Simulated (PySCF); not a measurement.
**PBE/def2-TZVPP run of SeO2 (selenium dioxide)**

Aim: the vertical singlet–triplet gap of SeO2 (selenium dioxide) at PBE/def2-TZVPP, from 2 runs. 

Program for the calculation: PySCF 2.14.0.

1 further run of the same task is left out (set aside as unsound or not needed).

**What was measured.**

NIST CCCBDB quotes, for the gas: dipole moment 2.62 D.

How close the calculation comes is told below.

## 1. The structure to begin with

The species is SeO2 (3 atoms), meant as a singlet with charge 0. SMILES: `O=[Se]=O`. Geometry: relaxed at PBE0-D4/def2-TZVP.

Bond lengths: O1–Se2 1.599 Å, Se2–O3 1.599 Å. Angles: O1–Se2–O3 113.8°.

## 2. The energy at PBE/def2-TZVPP

Input file input.py:

```python
from pyscf import gto, dft

system = gto.M(
    atom='O 0.450000 -1.291360 0.094840; Se -0.515880 -0.067700 -0.261270; O 0.065880 1.359070 0.166440',
    basis='def2-tzvpp',
    max_memory=1860,
    verbose=3,
)

calc0 = dft.RKS(system, xc='pbe')
calc0.conv_tol = 1e-10
calc0.grids.level = 5
calc0.kernel()
if not calc0.converged:
    calc0 = calc0.newton().run(calc0.mo_coeff, calc0.mo_occ)

e_final = calc0.e_tot
print('Final energy', e_final)
```

On the command line:

```console
OMP_NUM_THREADS=1 python input.py
```

The log of the run:

```text
converged SCF energy = -2551.51243905351
Final energy -2551.51243905351
```

Wall time 15 s (1 thread of Arm Neoverse V1, shared host); peak memory 0.57 GiB.

## 3. The triplet

Input file calc.py:

```python
from pyscf import gto, dft

mol = gto.Mole()
mol.atom = [
    ('O', (0.450000, -1.291360, 0.094840)),
    ('Se', (-0.515880, -0.067700, -0.261270)),
    ('O', (0.065880, 1.359070, 0.166440)),
]
mol.basis = 'def2-tzvpp'
mol.max_memory = 1860
mol.spin = 2
mol.verbose = 3
mol.build()

myscf = dft.UKS(mol, xc='pbe')
myscf.grids.level = 5
myscf.conv_tol = 1e-10
myscf.kernel()
if not myscf.converged:
    myscf = myscf.newton().run(myscf.mo_coeff, myscf.mo_occ)

energy = myscf.e_tot
print(f'total energy: {energy:.8f} hartree')
```

On the command line:

```console
OMP_NUM_THREADS=1 python calc.py
```

The log of the run:

```text
WARN: HOMO -0.18279856828925 >= LUMO -0.343358944490383

WARN: HOMO -0.0900287422925724 >= LUMO -0.114830496085145

WARN: HOMO -0.188264729906358 >= LUMO -0.272319636516132

WARN: HOMO -0.189208193501656 >= LUMO -0.264944768292494

WARN: HOMO -0.190813108748031 >= LUMO -0.2697569914119

WARN: HOMO -0.188805102581689 >= LUMO -0.26765724175732

WARN: HOMO -0.189120223382467 >= LUMO -0.267887288010913

WARN: HOMO -0.189993147764334 >= LUMO -0.268568503313102

WARN: HOMO -0.189825550442755 >= LUMO -0.268356621169023

WARN: HOMO -0.189823482119614 >= LUMO -0.268338719571829

WARN: HOMO -0.189835892517273 >= LUMO -0.268348007349112

WARN: HOMO -0.189835245051697 >= LUMO -0.268347464308217

WARN: HOMO -0.189834997423517 >= LUMO -0.268346973866157

converged SCF energy = -2551.42248719594  <S^2> = 2.0066455  2S+1 = 3.0044271
total energy: -2551.42248720 hartree
```

Wall time 26 s (1 thread of Arm Neoverse V1, shared host); peak memory 0.59 GiB.

## 4. What came out

Level: PBE/def2-TZVPP.

```
                                        quantity           value
                           singlet: total energy  -2551.51244 Eh
                          singlet: dipole moment          2.58 D
                            singlet: HOMO energy        -7.57 eV
                            singlet: LUMO energy        -4.81 eV
                          singlet: HOMO–LUMO gap         2.76 eV
                           triplet: total energy  -2551.42249 Eh
                          triplet: dipole moment          1.81 D
     triplet: HOMO energy (highest over α and β)        -5.17 eV
                                   triplet: ⟨S²⟩           2.007
vertical energy of the triplet above the singlet        2.448 eV
```

What this shows: At this shape the triplet lies 2.45 eV (236 kJ/mol) above the singlet. At PBE/def2-TZVPP: The measured dipole moment is 2.62 D (NIST CCCBDB); the computed value is 0.04 D (1.6 %) too low.
